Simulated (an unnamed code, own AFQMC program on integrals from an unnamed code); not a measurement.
# ZrS (triplet): AFQMC on the coupled-cluster ladder, def2-TZVPP

How near does AFQMC come to the top of the ladder for ZrS (triplet)?

Computed with the unnamed code, Gaussian basis, and an in-house AFQMC program on its integrals; all values are calculated. Level: def2-TZVPP, frozen cores.

The runs, in order: CCSD(T) on UHF; PBE (unrestricted); CCSD(T) on UHF; r2SCAN (unrestricted); PBE0 (unrestricted); B3LYP (unrestricted); wB97M-V (unrestricted); B2PLYP (unrestricted); Phaseless AFQMC, CISD trial on UHF; Phaseless AFQMC, single-determinant trial on UHF; Free-projection AFQMC, CISD trial on UHF.

1 further run of the same task is left out (it didn't finish).

## Step 1: The system

The geometry is a PBE0/def2-TZVP stationary point (not a proven minimum) of the parent state, kept for this charge and spin. No spin-orbit coupling is included. Elements past krypton take def2 core potentials.

2 atoms, charge 0, spin multiplicity 3.

Atoms are counted from 1 here; the program's logs count them from 0.

Bond lengths: Zr1–S2 2.143 Å.

Geometry (Å):

```
Zr    0.0000    0.0000    0.0000
S     0.0000    0.0000    2.1434
```

## Step 2: CCSD(T) on UHF

in.yaml reads:

```yaml
crystal:
  periodic: [false, false, false]
  atoms:
    - {symbol: Zr, position_ang: [0.000000, 0.000000, 0.000000]}
    - {symbol: S, position_ang: [0.000000, 0.000000, 2.143378]}
basis:
  gaussian: {orbitals: def2-TZVPP}
magnetization: {spin_polarized: true, initial_magnetization: 2}
correlation: {method: ccsd_t, electrons: outside_noble_gas, hamiltonian_folder: ham}
```

Command:

```
dft run in.yaml --threads 1 --pin off --events-out ev --progress --plain --max-ram 16896MiB --backend cuda --devices 0, --max-vram 18GiB
```

Standard output, shortened:

```text
Functional definition: HF
  name "HF"
  cite "Fock, Z. Phys. 61, 126 (1930) doi:10.1007/BF01340294"
  parent pbe
[...]
615 factors; integrals over basis functions are off by at most 1.4e-3 eV
[...]
mean field -12083.67586893 eV, -444.0668975734 hartree, gradient 3.1e-6 eV, S^2 2.043844; 26 other end points of the search recorded, 0 dependent functions left out
determinant -12083.67586893 eV, -444.0668975734 hartree, with singles and doubles -12090.63789632 eV, -444.3227473610 hartree
determinant -12082.69678051 eV, -444.0309167376 hartree, with singles and doubles -12089.64684991 eV, -444.2863270773 hartree
determinant -12082.23250732 eV, -444.0138550127 hartree, with singles and doubles -12089.28005517 eV, -444.2728476193 hartree
determinant -12082.23119065 eV, -444.0138066259 hartree, with singles and doubles -12089.13170767 eV, -444.2673959491 hartree
determinant -12082.19714308 eV, -444.0125554008 hartree, with singles and doubles -12089.04865554 eV, -444.2643438395 hartree
determinant -12082.15287968 eV, -444.0109287508 hartree, with singles and doubles -12089.03911104 eV, -444.2639930857 hartree
determinant -12081.94436409 eV, -444.0032659441 hartree, with singles and doubles -12088.74532475 eV, -444.2531966386 hartree
determinant -12081.41296453 eV, -443.9837373708 hartree, with singles and doubles -12087.81637547 eV, -444.2190583824 hartree
determinant -12081.39652116 eV, -443.9831330881 hartree, with singles and doubles -12087.81508879 eV, -444.2190110976 hartree
determinant -12081.27091624 eV, -443.9785171922 hartree, with singles and doubles -12087.37167635 eV, -444.2027159911 hartree
determinant -12081.24236250 eV, -443.9774678616 hartree, with singles and doubles -12087.12149476 eV, -444.1935219871 hartree
determinant -12081.01356562 eV, -443.9690597314 hartree, with singles and doubles -12086.80818441 eV, -444.1820080444 hartree
determinant -12081.00985363 eV, -443.9689233182 hartree, with singles and doubles -12086.80470095 eV, -444.1818800296 hartree
determinant -12080.83877651 eV, -443.9626363502 hartree, with singles and doubles -12087.02283483 eV, -444.1898963016 hartree
determinant -12080.61053139 eV, -443.9542484966 hartree, with singles and doubles -12086.95594226 eV, -444.1874380450 hartree
9 core orbitals not correlated: weight in the atoms' cores, before any rotation towards them, 0.990 or more for the frozen orbitals, at most 0.007 for the correlated occupied ones
reference -12083.67586893 eV, -444.0668975734 hartree; 6, 4 occupied and 83, 85 virtual orbitals, 615 factors
second order -6.64219735 eV of doubles, -0.00000000 eV of singles
cycle   1  -6.89878583 eV  change   -2.6e-1 eV  update   2.5e-2
[...]
cycle  11  -6.93272173 eV  change   -9.6e-6 eV  update   1.1e-5
perturbative correction -0.53249541 eV, -0.0195688455 hartree
Total energy: -12091.14108607 eV, -444.3412392431 hartree
```

Wall time 10 s (1 × NVIDIA H100 80GB HBM3 with 1 thread of AMD EPYC 7R13 (Zen 3), shared host); peak host memory 1.8 GiB.

From the report: ⟨S²⟩ of the determinant 2.044 (pure triplet: 2.00); correlation -7.4652 eV; T1 0.036; largest double amplitude 0.05.

This run also writes the integrals to the folder ham.

## Step 3: PBE (unrestricted)

Edit in.yaml of step 2 so:

```diff
@@ -8,2 +8,3 @@
 magnetization: {spin_polarized: true, initial_magnetization: 2}
-correlation: {method: ccsd_t, electrons: outside_noble_gas, hamiltonian_folder: ham}
+hamiltonian: {xc: {name: PBE}}
+output: {orbitals: {seedname: orbitals}}
```

Command:

```
dft run in.yaml --threads 1 --pin off --events-out ev --progress --plain --max-ram 5632MiB --backend cpu
```

Standard output:

```text
Functional definition: PBE
  name "PBE"
  cite "Perdew, Burke & Ernzerhof, Phys. Rev. Lett. 77, 3865 (1996) doi:10.1103/PhysRevLett.77.3865"
  parent pbe
  parameter kappa = 0.804
  parameter beta = 0.06672455060314922
  exchange = pbe_x(kappa = kappa, mu = beta*pi^2/3)
  correlation = pbe_c(beta = beta)
596 factors; their error is unknown
mean field evaluation 1: about -12106.8799 eV, gradient 2.6e1 eV
mean field evaluation 2: about -12074.0082 eV, gradient 7.8e1 eV
mean field evaluation 4: about -12109.7021 eV, gradient 1.5e1 eV
mean field evaluation 8: about -12110.9177 eV, gradient 8.6e-2 eV
mean field evaluation 16: about -12110.9126 eV, gradient 2.6e-5 eV
mean field evaluation 32: about -12110.9126 eV, gradient 1.3e-5 eV
mean field evaluation 64: about -12109.9252 eV, gradient 8.6e-1 eV
mean field -12110.91255108 eV, -445.0678271810 hartree, gradient 1.7e-5 eV, S^2 2.013658; 6 other end points of the search recorded, 0 dependent functions left out
reference -12110.91258885 eV, -445.0678285687 hartree; 15, 13 occupied and 83, 85 virtual orbitals, 596 factors
Total energy: -12110.91258885 eV, -445.0678285687 hartree
```

Wall time 11 s (1 thread of AMD EPYC 7R13 (Zen 3), shared host); peak memory 1.8 GiB.

From the report: ⟨S²⟩ of the determinant 2.014 (pure triplet: 2.00).

## Step 4: CCSD(T) on UHF

in.yaml reads:

```yaml
crystal:
  periodic: [false, false, false]
  atoms:
    - {symbol: Zr, position_ang: [0.000000, 0.000000, 0.000000]}
    - {symbol: S, position_ang: [0.000000, 0.000000, 2.143378]}
basis:
  gaussian: {orbitals: "def2-QZVPP.json"}
magnetization: {spin_polarized: true, initial_magnetization: 2}
correlation: {method: ccsd_t, electrons: outside_noble_gas}
```

Command:

```
dft run in.yaml --threads 1 --pin off --events-out ev --progress --plain --max-ram 16896MiB --backend cuda --devices 0, --max-vram 18GiB
```

Standard output, shortened:

```text
Functional definition: HF
  name "HF"
  cite "Fock, Z. Phys. 61, 126 (1930) doi:10.1007/BF01340294"
  parent pbe
[...]
927 factors; integrals over basis functions are off by at most 8.3e-4 eV
[...]
mean field -12084.02514641 eV, -444.0797332843 hartree, gradient 5.9e-6 eV, S^2 2.042925; 31 other end points of the search recorded, 0 dependent functions left out
determinant -12084.02514641 eV, -444.0797332843 hartree, with singles and doubles -12091.50422173 eV, -444.3545842325 hartree
determinant -12083.06184185 eV, -444.0443324946 hartree, with singles and doubles -12090.53421988 eV, -444.3189373221 hartree
determinant -12082.61099513 eV, -444.0277641832 hartree, with singles and doubles -12090.03417581 eV, -444.3005610414 hartree
determinant -12082.57620904 eV, -444.0264858179 hartree, with singles and doubles -12090.16596544 eV, -444.3054042210 hartree
[...]
determinant -12080.97537204 eV, -443.9676561432 hartree, with singles and doubles -12087.80742669 eV, -444.2187295207 hartree
determinant -12080.96177678 eV, -443.9671565268 hartree, with singles and doubles -12087.80651299 eV, -444.2186959429 hartree
determinant -12080.92563743 eV, -443.9658284300 hartree, with singles and doubles -12088.16923173 eV, -444.2320256106 hartree
9 core orbitals not correlated: weight in the atoms' cores, before any rotation towards them, 0.990 or more for the frozen orbitals, at most 0.007 for the correlated occupied ones
reference -12084.02514641 eV, -444.0797332843 hartree; 6, 4 occupied and 136, 138 virtual orbitals, 927 factors
second order -7.15529445 eV of doubles, -0.00000000 eV of singles
cycle   1  -7.33447716 eV  change   -5.3e-1 eV  update   2.7e-2
[...]
cycle  12  -7.37442496 eV  change    7.8e-7 eV  update   1.2e-5
perturbative correction -0.58342163 eV, -0.0214403496 hartree
Total energy: -12091.98299300 eV, -444.3721787524 hartree
```

Run time: 22 s. Hardware: 1 × NVIDIA H100 80GB HBM3 with 1 thread of AMD EPYC 7R13 (Zen 3), shared host; peak host memory 1.8 GiB.

From the report: ⟨S²⟩ of the determinant 2.043 (pure triplet: 2.00); correlation -7.9578 eV; T1 0.036; largest double amplitude 0.04.

## Step 5: r2SCAN (unrestricted)

in.yaml reads:

```yaml
crystal:
  periodic: [false, false, false]
  atoms:
    - {symbol: Zr, position_ang: [0.000000, 0.000000, 0.000000]}
    - {symbol: S, position_ang: [0.000000, 0.000000, 2.143378]}
basis:
  gaussian: {orbitals: def2-TZVPP}
magnetization: {spin_polarized: true, initial_magnetization: 2}
hamiltonian: {xc: {name: r2SCAN}}
```

Command:

```
dft run in.yaml --threads 1 --pin off --events-out ev --progress --plain --max-ram 5632MiB --backend cpu
```

Standard output, shortened:

```text
Functional definition: r2SCAN
  name "r2SCAN"
  cite "Furness, Kaplan, Ning, Perdew & Sun, J. Phys. Chem. Lett. 11, 8208 (2020) doi:10.1021/acs.jpclett.0c02405"
  cite "Furness, Kaplan, Ning, Perdew & Sun, J. Phys. Chem. Lett. 11, 9248 (2020) doi:10.1021/acs.jpclett.0c03077"
  parent r2scan
[...]
596 factors; their error is unknown
[...]
mean field -12115.06902759 eV, -445.2205748751 hartree, gradient 1.4e-5 eV, S^2 2.019910; 7 other end points of the search recorded, 0 dependent functions left out
reference -12115.06904820 eV, -445.2205756327 hartree; 15, 13 occupied and 83, 85 virtual orbitals, 596 factors
Total energy: -12115.06904820 eV, -445.2205756327 hartree
```

Run time: 26 s. Hardware: 1 thread of AMD EPYC 7R13 (Zen 3), shared host; peak memory 1.8 GiB.

From the report: ⟨S²⟩ of the determinant 2.020 (pure triplet: 2.00).

## Step 6: PBE0 (unrestricted)

Edit in.yaml of step 5 so:

```diff
@@ -8,2 +8,3 @@
 magnetization: {spin_polarized: true, initial_magnetization: 2}
-hamiltonian: {xc: {name: r2SCAN}}
+hamiltonian: {xc: {name: PBE0}}
+output: {orbitals: {seedname: orbitals}}
```

The command is unchanged.

Standard output:

```text
Functional definition: PBE0
  name "PBE0"
  cite "Adamo & Barone, J. Chem. Phys. 110, 6158 (1999) doi:10.1063/1.478522"
  cite "Perdew, Burke & Ernzerhof, Phys. Rev. Lett. 77, 3865 (1996) doi:10.1103/PhysRevLett.77.3865"
  parent pbe
  parameter a = 0.25
  parameter kappa = 0.804
  parameter beta = 0.06672455060314922
  exchange = (1 - a)*pbe_x(kappa = kappa, mu = beta*pi^2/3) + a*exact_x
  correlation = pbe_c(beta = beta)
705 factors; their error is unknown
mean field evaluation 1: about -12107.8078 eV, gradient 2.4e1 eV
mean field evaluation 2: about -12086.0368 eV, gradient 6.8e1 eV
mean field evaluation 4: about -12110.7297 eV, gradient 6.3e0 eV
mean field evaluation 8: about -12110.9713 eV, gradient 1.2e-1 eV
mean field evaluation 16: about -12111.0018 eV, gradient 1.1e-4 eV
mean field -12111.00179256 eV, -445.0711067447 hartree, gradient 2.8e-5 eV, S^2 2.016772; 3 other end points of the search recorded, 0 dependent functions left out
reference -12111.00182095 eV, -445.0711077882 hartree; 15, 13 occupied and 83, 85 virtual orbitals, 705 factors
Total energy: -12111.00182095 eV, -445.0711077882 hartree
```

Run time: 3.2 s. Hardware: 1 thread of AMD EPYC 7R13 (Zen 3), shared host; peak memory 1.8 GiB.

From the report: ⟨S²⟩ of the determinant 2.017 (pure triplet: 2.00).

[end of part 1 of 2]
